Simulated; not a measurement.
# ZnO: stress in a strained cell

ZnO is deformed so: equal xx and yy strain of -1 %. What stress and forces result, by LAPW, PAW and all-electron datasets made for the crystal?

Method: DFT LDA, scalar-relativistic.

## Step 1: The structure to begin with

It takes space group P6_3mc (No. 186, hexagonal). The conventional cell has a = 3.249 Å, b = 3.249 Å, c = 5.204 Å, α = 90.00°, β = 90.00°, γ = 120.00°. Around Zn (site symmetry 3m) lie 4 O at 1.97 to 1.99 Å. O (site symmetry 3m) is surrounded by 4 Zn at 1.97 to 1.99 Å.

Coordinates:

```xyz
4
Lattice="3.2494 0.0000 0.0000 -1.6247 2.8141 0.0000 0.0000 0.0000 5.2038" Properties=species:S:1:pos:R:3 pbc="T T T"
Zn    0.0000    1.8760    0.0000
Zn    1.6247    0.9380    2.6019
O     0.0000    1.8760    1.9884
O     1.6247    0.9380    4.5903
```

Atoms are numbered in the order of the input: Zn1, Zn2, O3, O4.

## Step 2: After the deformation

Space group P6_3mc before, P6_3mc after.

## Step 3: Full-potential LAPW

The input, input.yaml:

```yaml
crystal:
  lattice:
    - [3.2169047367, 0.0, 0.0]
    - [-1.6084523683, 2.7859212235, 0.0]
    - [0.0, 0.0, 5.2038]
  atoms:
    - { symbol: Zn, position: [0.3333333333, 0.6666666667, 0.0] }
    - { symbol: Zn, position: [0.6666666667, 0.3333333333, 0.5] }
    - { symbol: O, position: [0.3333333333, 0.6666666667, 0.3821] }
    - { symbol: O, position: [0.6666666667, 0.3333333333, 0.8821] }
kpoints:
  mp_grid: { grid: [8, 8, 5] }
  band_path:
    path:
      - [0.0, 0.0, 0.0]
      - [0.5, 0.0, 0.0]
      - [0.3333333333, 0.3333333333, 0.0]
      - [0.0, 0.0, 0.0]
      - [0.0, 0.0, 0.5]
      - [0.5, 0.0, 0.5]
      - [0.3333333333, 0.3333333333, 0.5]
      - [0.0, 0.0, 0.5]
      - [0.5, 0.0, 0.5]
    npoints: 5
scf:
  occupations: { method: fermi_dirac, width: 0.01 }
hamiltonian:
  xc: lda
  pseudopotentials: { kind: all_electron, lapw: { basis_error: 0.0005 } }
output:
  forces: true
  stress: true
  eigenvalues: true
```

On the command line:

```bash
$ dft run input.yaml --threads 1 --pin off --max-ram 4096MiB --backend cpu --events-out ev --progress --plain --runs-dir out
```

The log of the run, shortened:

```text
LAPW: plane waves up to 11.121 Å⁻¹, error target 5.0e-4 eV per atom; small_component_spin mean_spin; O in spheres of 0.879 Å, 8 of its electrons in bands, Dirac shells []; Zn in spheres of 1.077 Å, 20 of its electrons in bands, Dirac shells []
[...]
Pseudopotentials: kind: all_electron
Pseudopotential: Zn, LAPW, valence charge 20, Koelling and Harmon's equation, gaussian nucleus
Pseudopotential: O, LAPW, valence charge 8, Koelling and Harmon's equation, gaussian nucleus
Functional definition: SPW92
[...]
Crystal: 4 atoms, lattice volume = 46.637 Å³
Basis set: ecut = 471.23605302637736 eV, 1099 PW (Γ), exchange–correlation at level 2
Bands: 34, of which v1, the nominal top of the filled ones, is band 28 counted from 1 (27 counted from 0)
Symmetry: 12 space group operations
Space group: P63mc (ITA 186), of the structure as read, at distance tolerance 3.6e-5 Å
k-points: 30 of 320 (time reversal used)
[...]
SCF iter   1: F=—  HF=-101677.177951 eV  |F-HF|=—  |Δ(HF+E_count)|=         —  Δρ=1.10e-1  dr2=6.76e0  ethr=1.21e-2  ⟨swp⟩=2.0  Hψ=6458  notcnv=0
[...]
the basis was enlarged: its passes take 316.0 KiB over the memory plan, 1 of 1 planned eigensolver slots
[...]
SCF iter   9: F=-101674.123920 eV  HF=-101674.123920 eV  |F-HF|=1.02e-8  |Δ(HF+E_count)|=   1.86e-9  Δρ=6.44e-6  dr2=2.32e-8  ethr=1.09e-9  ⟨swp⟩=2.0  Hψ=2910  notcnv=0
[...]
NSCF: frozen V_eff on 41 k-points
SCF converged after 9 iterations
Free energy (F): -101674.123920 eV
[...]
E sigma→0 (E₀):  -101674.123920 eV
Fermi energy:    9.368947 eV
[...]
--- Forces (eV/Å), atoms counted from 1 ---
  atom   1  Zn     0.00000000     0.00000000     0.11837986
  atom   2  Zn    -0.00000000    -0.00000000     0.11837986
  atom   3  O      0.00000000     0.00000000    -0.11838758
  atom   4  O     -0.00000000    -0.00000000    -0.11838758
[...]
--- Stress (GPa, compression-positive) ---
       -3.690744      -0.000000       0.000000
       -0.000000      -3.690744       0.000000
        0.000000       0.000000      -5.372765
  P = ⅓ Tr σ = -4.2514 GPa (-42.514 kbar)
--- Band table (eV; the first three rows and the last of 30) ---
[...]
```

Wall time 52 s (1 thread of Intel Xeon Platinum 8259CL at 2.50GHz (Skylake/Cascade Lake), shared host); peak memory 0.47 GiB.

Read from it: pressure -4.25 GPa; gap 0.77 eV, direct at Γ; largest force 0.118 eV/Å.

## Step 4: PAW with frozen cores

The input, input.yaml:

```yaml
crystal:
  lattice:
    - [3.2169047367, 0.0, 0.0]
    - [-1.6084523683, 2.7859212235, 0.0]
    - [0.0, 0.0, 5.2038]
  atoms:
    - { symbol: Zn, position: [0.3333333333, 0.6666666667, 0.0] }
    - { symbol: Zn, position: [0.6666666667, 0.3333333333, 0.5] }
    - { symbol: O, position: [0.3333333333, 0.6666666667, 0.3821] }
    - { symbol: O, position: [0.6666666667, 0.3333333333, 0.8821] }
kpoints:
  mp_grid: { grid: [8, 8, 5] }
scf:
  occupations: { method: fermi_dirac, width: 0.01 }
hamiltonian:
  xc: lda
  pseudopotentials: { kind: paw }
output:
  forces: true
  stress: true
  eigenvalues: true
  efg: { contact_densities: true }
  write_density: true
  write_potential: true
  elf: true
  volumetric_format: npy
```

On the command line:

```bash
$ dft run input.yaml --threads 1 --pin off --max-ram 4096MiB --backend cpu --events-out ev --progress --plain --runs-dir out
```

The log of the run:

```text
Engine: dft
Pseudopotentials: kind: paw
Pseudopotential: Zn, paw, valence charge 12, recommended cutoff 420 eV (normal)
Pseudopotential: O, paw, valence charge 6, recommended cutoff 420 eV (normal)
Functional definition: SPW92
  exchange = slater_x
  correlation = pw_c
Crystal: 4 atoms, lattice volume = 46.637 Å³
Basis set: ecut = 420 eV, 941 PW (Γ)
Bands: 22, of which v1, the nominal top of the filled ones, is band 18 counted from 1 (17 counted from 0)
Symmetry: 12 space group operations
Space group: P63mc (ITA 186), of the structure as read, at distance tolerance 3.6e-5 Å
k-points: 30 of 320 (time reversal used)
Non-local potential: Zn, projectors of the file, l = 0: 2, l = 1: 2, l = 2: 3, l = 3: 1
Non-local potential: O, projectors of the file, l = 0: 2, l = 1: 2, l = 2: 1
PAW form: soft (Blöchl's): semilocal exchange-correlation on the pseudo side does not see the compensation charge
PAW frozen core: Zn, regenerated for the run's functional, and the local potential with it (the file was generated under x = pbe(κ = 0.804, μ = 0.2195149727645171), c = pbe(β = 0.06672455060314922))
PAW frozen core: O, regenerated for the run's functional, and the local potential with it (the file was generated under x = pbe(κ = 0.804, μ = 0.2195149727645171), c = pbe(β = 0.06672455060314922))
PAW one-centre angular grid: Zn, 590 points (default); XC on 64 Gauss nodes
PAW one-centre angular grid: O, 110 points (default); XC on 64 Gauss nodes
Initial density: superposition of atomic densities (neutral atoms: chi_scale 0, normalization atom), corrected by the library's trained network
Initial wavefunctions: pseudopotential atomic-orbital guess
Functional: x = slater, c = lda
SCF iter   1: F=—  HF=-7603.954981 eV  |F-HF|=—  |Δ(HF+E_count)|=         —  Δρ=1.85e-2  dr2=1.36e-1  ethr=1.77e-3  ⟨swp⟩=6.0  Hψ=2933  notcnv=0
preconditioner: auto → Resta (q_TF=auto, 2.613 Å⁻¹)  ε∞=7.7  [insulator: Δε(μ)=0.577 eV  Ē_g=12.651 eV  σ=0.010 eV  W_gap=1.00  n_scr=22 (ndim 8)  ℏωp=32.6 eV  f_vac=0.032  D(μ)=0.00/eV (n_scr^D=0)  ε∞_Penn≈7.7]
SCF iter   2: F=—  HF=-7603.919984 eV  |F-HF|=—  |Δ(HF+E_count)|=   3.50e-2  Δρ=3.77e-3  dr2=2.60e-3  ethr=3.77e-4  ⟨swp⟩=3.0  Hψ=1560  notcnv=0
SCF iter   3: F=—  HF=-7603.919267 eV  |F-HF|=—  |Δ(HF+E_count)|=   7.17e-4  Δρ=2.07e-3  dr2=1.12e-3  ethr=7.23e-6  ⟨swp⟩=2.0  Hψ=779  notcnv=0
SCF iter   4: F=—  HF=-7603.918938 eV  |F-HF|=—  |Δ(HF+E_count)|=   3.29e-4  Δρ=5.80e-4  dr2=8.65e-5  ethr=3.12e-6  ⟨swp⟩=2.7  Hψ=1246  notcnv=0
SCF iter   5: F=—  HF=-7603.918890 eV  |F-HF|=—  |Δ(HF+E_count)|=   4.79e-5  Δρ=1.76e-4  dr2=1.19e-5  ethr=2.40e-7  ⟨swp⟩=2.0  Hψ=1156  notcnv=0
SCF iter   6: F=—  HF=-7603.918894 eV  |F-HF|=—  |Δ(HF+E_count)|=   4.64e-6  Δρ=2.27e-5  dr2=2.53e-7  ethr=3.30e-8  ⟨swp⟩=2.2  Hψ=1154  notcnv=0
SCF iter   7: F=-7603.918894 eV  HF=-7603.918894 eV  |F-HF|=1.35e-8  |Δ(HF+E_count)|=   1.00e-7  Δρ=8.18e-6  dr2=3.12e-8  ethr=2.78e-10  ⟨swp⟩=7.8  Hψ=4070  notcnv=0
SCF 1 converged in 7 iterations: F = -7603.918894 eV  dr2 = 3.12e-8
SCF converged after 7 iterations
Free energy (F): -7603.918894 eV
Harris-Foulkes:  -7603.918894 eV  (|F-HF|=1.35e-8)
Internal energy: -7603.918894 eV  (E = F + TS)
E sigma→0 (E₀):  -7603.918894 eV
Fermi energy:    7.474467 eV
--- Per-component energies (eV) ---
  E_band       = 57.344465
  E_kinetic    = 610.475139
  E_local      = -3976.943993  (includes V_loc(G=0)·N_el)
  E_nonlocal   = 1344.046093
  E_hartree    = 1626.875881
  E_xc         = -413.955180
  E_vxc        = -290.977400  (∫ρ·V_xc dr)
  E_paw        = -3814.800824  (= ΣΔE_a)
  E_vpaw       = -883.019978  (= ΣTr[D̂ρ^β])
  E_aug_tail   = 0.004375  (compensation charges beyond the density's cutoff)
  E_ewald      = -2982.928511
  E_core_change = 3.308126  (= ΣΔE_core)
  E_smearing   = -0.000000  (= −TS)
  E_closure    = -0.000000  (closes the sum)
  Σ components = -7603.918894   (vs F -7603.918894, Δ=0.00e0)
--- Forces (eV/Å), atoms counted from 1 ---
  atom   1  Zn    -0.00000000    -0.00000000     0.11615847
  atom   2  Zn     0.00000000     0.00000000     0.11615847
  atom   3  O      0.00000000     0.00000000    -0.11619398
  atom   4  O      0.00000000    -0.00000000    -0.11619398
  max |Σ_I F_I| component: 7.10e-5 eV/Å
--- Stress (GPa, compression-positive) ---
       -3.736201       0.000000       0.000000
       -0.000000      -3.736201       0.000000
        0.000000       0.000000      -5.378148
  P = ⅓ Tr σ = -4.2835 GPa (-42.835 kbar)
--- PAW observables at the nuclei: V_zz in 10²¹ V/m², potentials from the cell's mean, atoms counted from 1 ---
  atom   1  Zn V_zz =    +1.203117   η = 0.0000   by run symmetry: allowed
            electrostatic potential = -3945.098458 V   contact ρ = 165729.188156 e/Å³
  atom   2  Zn V_zz =    +1.203117   η = 0.0000   by run symmetry: allowed
            electrostatic potential = -3945.098458 V   contact ρ = 165729.188156 e/Å³
  atom   3  O  V_zz =    -0.220947   η = 0.0000   by run symmetry: allowed
            electrostatic potential = -623.530166 V   contact ρ = 2124.470349 e/Å³
  atom   4  O  V_zz =    -0.220947   η = 0.0000   by run symmetry: allowed
            electrostatic potential = -623.530166 V   contact ρ = 2124.470349 e/Å³
--- Band table (eV; the first three rows and the last of 30) ---
  k-point 0: bands = ["-10.8912", "-10.1000", "1.1923", "1.1923", "1.2373", "1.2877", "1.3753", "1.3753", "2.4370", "2.4370", "2.6553", "2.6553", "2.9721", "6.3018", "6.3018", "6.9668", "7.0940", "7.0940", "7.8480", "12.2554", "15.1687", "19.9308"]
  k-point 1: bands = ["-10.8200", "-10.1801", "1.1047", "1.2018", "1.2018", "1.2118", "1.3489", "1.3489", "2.4652", "2.4652", "2.6428", "2.6428", "3.3947", "6.2484", "6.3787", "6.3787", "7.0205", "7.0205", "8.6861", "11.9244", "15.4639", "19.6735"]
  k-point 2: bands = ["-10.6294", "-10.3852", "0.9918", "1.0601", "1.2338", "1.2338", "1.2895", "1.2895", "2.5321", "2.5321", "2.6005", "2.6005", "4.2865", "5.2763", "6.5788", "6.5788", "6.8246", "6.8246", "9.9071", "11.0632", "16.3373", "17.7954"]
  k-point 29: bands = ["-9.9611", "-9.9291", "1.0945", "1.1442", "1.4125", "1.5640", "1.9411", "1.9417", "2.4744", "2.5018", "2.9033", "2.9579", "3.2236", "3.3305", "4.1507", "4.7081", "5.6169", "5.8176", "14.0746", "14.4151", "15.2675", "15.7582"]
```

It took 4.9 s on 1 thread of Intel Xeon Platinum 8259CL at 2.50GHz (Skylake/Cascade Lake), shared host; peak memory 0.43 GiB.

This run gives: pressure -4.28 GPa; gap on the k mesh 0.75 eV; largest force 0.116 eV/Å; Vzz Zn1 1.20 (η = 0.00), O3 -0.22 (η = 0.00) (10²¹ V/m²).

Density in a lattice plane of the grid's cell (edges 3.22 and 5.20 Å, at 0.333 of the third edge), which holds Zn and O.

Values in e/Å³, 12 rows by 8 columns:
```
 0.34  0.26  0.27  0.51  2.34  6.10  5.09  1.31
 0.25  0.13  0.15  0.41  2.02  5.47  4.49  1.12
 0.13  0.06  0.08  0.19  0.62  1.34  1.12  0.41
 0.10  0.05  0.06  0.13  0.34  0.61  0.53  0.25
 0.17  0.10  0.11  0.27  1.35  6.31  4.30  0.72
 0.28  0.23  0.24  0.45  3.77 30.25 18.75  1.44
 0.34  0.40  0.39  0.40  1.35  6.34  4.31  0.75
 0.25  0.35  0.33  0.24  0.29  0.48  0.42  0.24
 0.13  0.17  0.17  0.12  0.10  0.11  0.10  0.09
 0.10  0.13  0.12  0.09  0.07  0.07  0.07  0.08
 0.17  0.25  0.23  0.17  0.19  0.24  0.23  0.17
 0.30  0.38  0.37  0.34  0.75  1.53  1.29  0.54
```
Columns run along the first of these edges and rows up along the second, over one cell in 8 and 12 even steps from the bottom left corner. Atoms in the plane (fractional): Zn at (0.67, 0.50), O at (0.67, 0.88).

ELF in the same plane.

Ten even steps from ' ' (0.00) to '@' (0.80):
```
::........--##@@@@%%%%@@@@**
--......::==%%@@##==++%%@@##
==......::++%%@@%%++**@@@@%%
--..  ..::==##@@@@@@@@@@@@##
::      ..--++##@@@@@@%%##==
..        ..::----====--::::
..        ..................
............::..      ......
....::::......          ..::
..--====::....          ....
::==****==::..          ....
--**##**++::......    ......
--**##**++--....::::::::..::
--++++++==--......::::....::
::--------::................
............                
............                
..............::------::::..
..::::::....--++######**==::
....::::..::++%%@@@@@@@@##==
```
Columns run along the first of these edges and rows up along the second, over one cell in 14 and 20 even steps from the bottom left corner. Atoms in the plane (fractional): Zn at (0.67, 0.50), O at (0.67, 0.88).

Both are smooth fields of the valence electrons: close to the nuclei they are not physical.

Maxima of ELF outside the ion cores: 0.83 in the shell around O, 0.6 Å from O.

(Part 1 of 2 ends here.)
